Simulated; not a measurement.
# BFH₅NSi: a spread of methods and bases, part 2 of 2

Gaussian basis; the settings change from run to run. The steps go on from the part before.

**7. B2GP-PLYP/def2-TZVPP**

This run has charge +1, multiplicity 2, atoms shaken by 0.08 Å, density fitting with def2-universal-jkfit.

File in.yaml:

```yaml
crystal:
  periodic: [false, false, false]
  atoms:
    - {symbol: B, position_ang: [-0.606619, 1.295339, -0.743285]}
    - {symbol: Si, position_ang: [0.299539, -0.321875, -0.338719]}
    - {symbol: N, position_ang: [0.524071, -0.760491, 1.140335]}
    - {symbol: F, position_ang: [-0.478011, -1.508277, -1.232090]}
    - {symbol: H, position_ang: [-0.464203, 2.220466, -1.305084]}
    - {symbol: H, position_ang: [-1.896494, 1.425941, -0.209625]}
    - {symbol: H, position_ang: [1.698946, -0.397022, -0.922421]}
    - {symbol: H, position_ang: [1.319027, -1.174573, 1.756511]}
    - {symbol: H, position_ang: [-0.353664, -0.564948, 2.035696]}
basis:
  gaussian: {orbitals: def2-TZVPP, fitting: {mean_field: def2-universal-jkfit}}
total_charge: 1
magnetization: {spin_polarized: true, initial_magnetization: 1}
hamiltonian: {xc: {name: B2GP-PLYP}}
output: {forces: true}
```

Started as:

```console
> dft run in.yaml --threads 2 --pin off --events-out ev --progress --plain --max-ram 4352MiB
```

The program printed:

```text
Functional definition: B2GP-PLYP
  name "B2GP-PLYP"
  cite "Karton, Tarnopolsky, Lamère, Schatz & Martin, J. Phys. Chem. A 112, 12868 (2008) doi:10.1021/jp801805p"
  cite "Becke, Phys. Rev. A 38, 3098 (1988) doi:10.1103/PhysRevA.38.3098"
  cite "Lee, Yang & Parr, Phys. Rev. B 37, 785 (1988) doi:10.1103/PhysRevB.37.785"
  parameter a = 0.65
  parameter c = 0.36
  exchange = (1 - a)*b88_x + a*exact_x
  correlation = (1 - c)*lyp_c + c*(mp2_os + mp2_ss)
447 factors; integrals over basis functions are off by at most 1.6e0 eV
mean field evaluation 1: about -12805.6144 eV, gradient 5.6e1 eV
mean field evaluation 2: about -12805.6139 eV, gradient 5.6e1 eV
mean field evaluation 4: about -12816.0177 eV, gradient 1.3e1 eV
mean field evaluation 8: about -12817.0266 eV, gradient 4.6e-1 eV
mean field evaluation 16: about -12817.0453 eV, gradient 2.3e-2 eV
mean field evaluation 32: about -12817.0454 eV, gradient 7.3e-6 eV
mean field evaluation 64: about -12814.0890 eV, gradient 6.4e0 eV
mean field -12817.16651521 eV, -471.0221816466 hartree, gradient 2.8e-6 eV, S^2 0.767217; 8 other end points of the search recorded, 0 dependent functions left out
8 core orbitals not correlated: weight in the atoms' cores, before any rotation towards them, 1.000 or more for the frozen orbitals, at most 0.000 for the correlated occupied ones
reference -12817.16663814 eV, -471.0221861642 hartree; 12, 11 occupied and 185, 186 virtual orbitals, 447 factors
second order -20.07444277 eV of doubles, -0.00000000 eV of singles
the calculation of the forces begins
Total energy: -12824.39343754 eV, -471.2877661435 hartree
Atom 0 at    -0.606619     1.295339    -0.743285 Å, force    -5.313611     0.811274     2.881750 eV/Å
Atom 1 at     0.299539    -0.321875    -0.338719 Å, force     1.608890    -1.747097   -10.786205 eV/Å
Atom 2 at     0.524071    -0.760491     1.140335 Å, force    -1.667099    -2.086610    13.804831 eV/Å
Atom 3 at    -0.478011    -1.508277    -1.232090 Å, force     0.493677     1.881056     1.863414 eV/Å
Atom 4 at    -0.464203     2.220466    -1.305084 Å, force     1.315679     1.939760    -1.743754 eV/Å
Atom 5 at    -1.896494     1.425941    -0.209625 Å, force     2.621390    -0.922604    -0.890268 eV/Å
Atom 6 at     1.698946    -0.397022    -0.922421 Å, force    -0.806175     0.006522     0.344637 eV/Å
Atom 7 at     1.319027    -1.174573     1.756511 Å, force    -1.145916     1.197330    -1.874421 eV/Å
Atom 8 at    -0.353664    -0.564948     2.035696 Å, force     2.893165    -1.079631    -3.599984 eV/Å
Dipole moment:     0.259559     0.345920     1.347561 e Å
```

It took 25 s on 2 threads of Intel Xeon Platinum 8488C, shared host; peak memory 0.88 GiB.

Largest force 14.061 eV/Å, ⟨S²⟩ 0.767.

**8. CAM-B3LYP/def2-mTZVP**

Set apart from the defaults: charge -1, multiplicity 2, finite nuclei, high accuracy.

File in.yaml:

```yaml
crystal:
  periodic: [false, false, false]
  atoms:
    - {symbol: B, position_ang: [-0.741812, 1.263003, -0.672145]}
    - {symbol: Si, position_ang: [0.331257, -0.415913, -0.444629]}
    - {symbol: N, position_ang: [0.480446, -0.664557, 1.233471]}
    - {symbol: F, position_ang: [-0.453948, -1.586861, -1.228736]}
    - {symbol: H, position_ang: [-0.365658, 2.212673, -1.292692]}
    - {symbol: H, position_ang: [-1.807645, 1.354998, -0.132689]}
    - {symbol: H, position_ang: [1.713445, -0.447150, -0.983894]}
    - {symbol: H, position_ang: [1.232374, -1.194158, 1.642080]}
    - {symbol: H, position_ang: [-0.299758, -0.568335, 1.862034]}
basis:
  gaussian: {orbitals: def2-mTZVP, nuclear_model: gaussian}
total_charge: -1
magnetization: {spin_polarized: true, initial_magnetization: 1}
hamiltonian: {xc: {name: CAM-B3LYP}}
accuracy: high
output: {forces: true}
```

Same command.

The program printed:

```text
Functional definition: CAM-B3LYP
  name "CAM-B3LYP"
  cite "Yanai, Tew & Handy, Chem. Phys. Lett. 393, 51 (2004) doi:10.1016/j.cplett.2004.06.011"
  cite "Iikura, Tsuneda, Yanai & Hirao, J. Chem. Phys. 115, 3540 (2001) doi:10.1063/1.1383587"
  cite "Becke, Phys. Rev. A 38, 3098 (1988) doi:10.1103/PhysRevA.38.3098"
  cite "Lee, Yang & Parr, Phys. Rev. B 37, 785 (1988) doi:10.1103/PhysRevB.37.785"
  cite "Vosko, Wilk & Nusair, Can. J. Phys. 58, 1200 (1980) doi:10.1139/p80-159"
  parameter alpha = 0.19
  parameter beta = 0.46
  parameter omega = 0.33/bohr
  parameter ac = 0.81
  # Exact exchange under (alpha + beta erf(omega r))/r, Becke's under what is left of 1/r.
  exchange = (1 - alpha - beta)*b88_x + beta*b88_x_sr(omega) + alpha*exact_x + beta*exact_x_lr(omega)
  correlation = (1 - ac)*vwn5_c + ac*lyp_c
1924 factors; integrals over basis functions are off by at most 3.7e-9 eV
449 factors; integrals over basis functions are off by at most 2.5e-9 eV
mean field evaluation 1: about -12840.2704 eV, gradient 3.0e1 eV
mean field evaluation 2: about -12840.5928 eV, gradient 3.0e1 eV
mean field evaluation 4: about -12844.3256 eV, gradient 1.3e0 eV
mean field evaluation 8: about -12844.3471 eV, gradient 3.7e-2 eV
mean field evaluation 16: about -12844.3471 eV, gradient 9.7e-5 eV
mean field -12844.34711594 eV, -472.0210502998 hartree, gradient 2.2e-8 eV, S^2 0.752960; 0 other end points of the search recorded, 0 dependent functions left out
the calculation of the forces begins
reference -12844.34713620 eV, -472.0210510442 hartree; 21, 20 occupied and 73, 74 virtual orbitals, 1924 factors
Total energy: -12844.34713620 eV, -472.0210510442 hartree
Atom 0 at    -0.741812     1.263003    -0.672145 Å, force     0.606983    -0.538130    -0.120192 eV/Å
Atom 1 at     0.331257    -0.415913    -0.444629 Å, force    -1.293794     3.474009    -0.685133 eV/Å
Atom 2 at     0.480446    -0.664557     1.233471 Å, force     0.670739    -0.992592     0.889301 eV/Å
Atom 3 at    -0.453948    -1.586861    -1.228736 Å, force    -0.086229    -1.637741    -0.286446 eV/Å
Atom 4 at    -0.365658     2.212673    -1.292692 Å, force     0.110905     0.195735    -0.162062 eV/Å
Atom 5 at    -1.807645     1.354998    -0.132689 Å, force    -0.250455    -0.044619     0.146854 eV/Å
Atom 6 at     1.713445    -0.447150    -0.983894 Å, force     0.292490    -0.362695     0.081157 eV/Å
Atom 7 at     1.232374    -1.194158     1.642080 Å, force     0.028819    -0.294056     0.189668 eV/Å
Atom 8 at    -0.299758    -0.568335     1.862034 Å, force    -0.079457     0.200089    -0.053147 eV/Å
Dipole moment:     0.586273    -1.163750     0.661991 e Å
```

Run time: 9 s. Hardware: 2 threads of Intel Xeon Platinum 8488C, shared host; peak memory 0.51 GiB.

Largest force 3.770 eV/Å, ⟨S²⟩ 0.753.

**9. RPBE/aug-cc-pVTZ**

Set apart from the defaults: atoms shaken by 0.08 Å, D3(BJ) dispersion.

File in.yaml:

```yaml
crystal:
  periodic: [false, false, false]
  atoms:
    - {symbol: B, position_ang: [-0.806613, 1.364460, -0.642192]}
    - {symbol: Si, position_ang: [0.207291, -0.333828, -0.419349]}
    - {symbol: N, position_ang: [0.356071, -0.724808, 1.251794]}
    - {symbol: F, position_ang: [-0.429002, -1.554991, -1.272081]}
    - {symbol: H, position_ang: [-0.285017, 2.227275, -1.341317]}
    - {symbol: H, position_ang: [-1.754038, 1.363727, -0.097499]}
    - {symbol: H, position_ang: [1.891363, -0.395878, -1.031271]}
    - {symbol: H, position_ang: [1.188017, -1.326408, 1.667708]}
    - {symbol: H, position_ang: [-0.182813, -0.708745, 1.915080]}
basis:
  gaussian: {orbitals: aug-cc-pVTZ}
hamiltonian: {xc: {name: RPBE}, dispersion: d3bj}
```

Same command.

The program printed:

```text
Functional definition: RPBE
  name "RPBE"
  cite "Hammer, Hansen & Nørskov, Phys. Rev. B 59, 7413 (1999) doi:10.1103/PhysRevB.59.7413"
  cite "Perdew, Burke & Ernzerhof, Phys. Rev. Lett. 77, 3865 (1996) doi:10.1103/PhysRevLett.77.3865"
  parameter kappa = 0.804
  parameter beta = 0.06672455060314922
  exchange = rpbe_x(kappa = kappa, mu = beta*pi^2/3)
  correlation = pbe_c(beta = beta)
1300 factors; their error is unknown
mean field evaluation 1: about -12830.2724 eV, gradient 8.3e1 eV
mean field evaluation 2: about -12774.4063 eV, gradient 1.5e2 eV
mean field evaluation 4: about -12842.8273 eV, gradient 1.2e1 eV
mean field evaluation 8: about -12843.1272 eV, gradient 9.3e-2 eV
mean field evaluation 16: about -12843.0900 eV, gradient 1.1e-4 eV
mean field -12843.08996909 eV, -471.9748510049 hartree, gradient 6.8e-5 eV, S^2 0.000000; 0 other end points of the search recorded, 0 dependent functions left out
reference -12843.09003625 eV, -471.9748534732 hartree; 20, 20 occupied and 283, 283 virtual orbitals, 1300 factors
Total energy: -12844.03638636 eV, -472.0096311981 hartree
```

Wall time 4.8 s (2 threads of Intel Xeon Platinum 8488C, shared host); peak memory 0.43 GiB.

**10. BLYP/6-31G**

This run has multiplicity 3, restricted open-shell orbitals, coordinates scaled by 0.92, D3(BJ) dispersion, high accuracy.

File in.yaml:

```yaml
crystal:
  periodic: [false, false, false]
  atoms:
    - {symbol: B, position_ang: [-0.682467, 1.161962, -0.618374]}
    - {symbol: Si, position_ang: [0.304756, -0.382640, -0.409058]}
    - {symbol: N, position_ang: [0.442010, -0.611393, 1.134793]}
    - {symbol: F, position_ang: [-0.417632, -1.459913, -1.130437]}
    - {symbol: H, position_ang: [-0.336406, 2.035659, -1.189277]}
    - {symbol: H, position_ang: [-1.663034, 1.246598, -0.122074]}
    - {symbol: H, position_ang: [1.576369, -0.411378, -0.905182]}
    - {symbol: H, position_ang: [1.133785, -1.098626, 1.510713]}
    - {symbol: H, position_ang: [-0.275777, -0.522868, 1.713072]}
basis:
  gaussian: {orbitals: 6-31G}
magnetization: {spin_polarized: false, initial_magnetization: 2}
hamiltonian: {xc: {name: BLYP}, dispersion: d3bj}
accuracy: high
output: {forces: true}
```

Launched as before.

The program printed:

```text
Functional definition: BLYP
  name "BLYP"
  cite "Becke, Phys. Rev. A 38, 3098 (1988) doi:10.1103/PhysRevA.38.3098"
  cite "Lee, Yang & Parr, Phys. Rev. B 37, 785 (1988) doi:10.1103/PhysRevB.37.785"
  parameter beta = 0.0042
  parameter a = 0.04918
  parameter b = 0.132
  parameter c = 0.2533
  parameter d = 0.349
  exchange = b88_x(beta = beta)
  correlation = lyp_c(a = a, b = b, c = c, d = d)
1274 factors; integrals over basis functions are off by at most 3.4e-9 eV
mean field evaluation 1: about -12820.7437 eV, gradient 7.4e1 eV
mean field evaluation 2: about -12820.7187 eV, gradient 7.4e1 eV
mean field evaluation 4: about -12828.6181 eV, gradient 3.2e1 eV
mean field evaluation 8: about -12832.6931 eV, gradient 6.6e-1 eV
mean field evaluation 16: about -12832.6877 eV, gradient 6.6e-4 eV
mean field evaluation 32: about -12832.2461 eV, gradient 4.3e0 eV
mean field evaluation 64: about -12826.4963 eV, gradient 4.3e0 eV
mean field -12832.68768315 eV, -471.5925740478 hartree, gradient 9.3e-8 eV, S^2 2.000000; 4 other end points of the search recorded, 0 dependent functions left out
the calculation of the forces begins
reference -12832.68773523 eV, -471.5925759616 hartree; 21, 19 occupied and 29, 31 virtual orbitals, 1274 factors
Total energy: -12833.04334664 eV, -471.6056444397 hartree
Atom 0 at    -0.682467     1.161962    -0.618374 Å, force    -0.818710     2.398817    -0.540435 eV/Å
Atom 1 at     0.304756    -0.382640    -0.409058 Å, force     3.810050     6.604859    -0.936374 eV/Å
Atom 2 at     0.442010    -0.611393     1.134793 Å, force     0.142243    -0.081819     2.432186 eV/Å
Atom 3 at    -0.417632    -1.459913    -1.130437 Å, force    -5.688442    -8.359177    -5.413942 eV/Å
Atom 4 at    -0.336406     2.035659    -1.189277 Å, force     1.889662     1.878286    -1.960118 eV/Å
Atom 5 at    -1.663034     1.246598    -0.122074 Å, force    -2.677624    -0.976953     1.834818 eV/Å
Atom 6 at     1.576369    -0.411378    -0.905182 Å, force     3.018929     0.216452    -1.470304 eV/Å
Atom 7 at     1.133785    -1.098626     1.510713 Å, force     4.550105    -2.370880     2.469061 eV/Å
Atom 8 at    -0.275777    -0.522868     1.713072 Å, force    -4.226213     0.690415     3.585108 eV/Å
Dipole moment:     0.355430    -0.347281     0.601087 e Å
```

Run time: 4.5 s. Hardware: 2 threads of Intel Xeon Platinum 8488C, shared host.

Largest force 11.469 eV/Å, dipole 3.75 D.

**11. The runs in one table**

| level | charge | multiplicity | geometry | functions | energy (eV) | time |
| --- | --- | --- | --- | --- | --- | --- |
| MP2/cc-pVDZ | 0 | 1 | relaxed | 85 | -12816.741 | 1 s |
| PBE0/6-31G* | -1 | 2 | scaled | 74 | -12834.070 | 1 s |
| B2PLYP/6-31G | 1 | 2 | relaxed | 50 | -12820.553 | 1.9 s |
| PBE/pcseg-2 | 0 | 1 | shaken, point charge | 194 | -12836.074 | 9 s |
| revPBE/pcseg-2 | 0 | 1 | relaxed | 194 | -12843.331 | 1.4 s |
| B2GP-PLYP/def2-TZVPP | 1 | 2 | shaken | 205 | -12824.393 | 25 s |
| CAM-B3LYP/def2-mTZVP | -1 | 2 | relaxed | 94 | -12844.347 | 9 s |
| RPBE/aug-cc-pVTZ | 0 | 1 | shaken | 303 | -12844.036 | 4.8 s |
| BLYP/6-31G | 0 | 3 | scaled | 50 | -12833.043 | 4.5 s |

**12. Results**

The summary covers parts 1 to 2.

| quantity | value |
| --- | --- |
| runs | 9 |
| quickest | MP2/cc-pVDZ, 1 s |
| slowest | B2GP-PLYP/def2-TZVPP, 25 s |
| spread of total energies, same state and geometry | 26.6 eV |

Run time spans a factor of 25, from MP2/cc-pVDZ to B2GP-PLYP/def2-TZVPP. The jobs differ in tasks and options as well as level. The totals spread over 27 eV; they can't be compared across methods or bases. At the PBE0-D4/def2-TZVP geometry and in the same state, runs without warnings or point charges leave forces up to 1.92 eV/Å (MP2/cc-pVDZ).
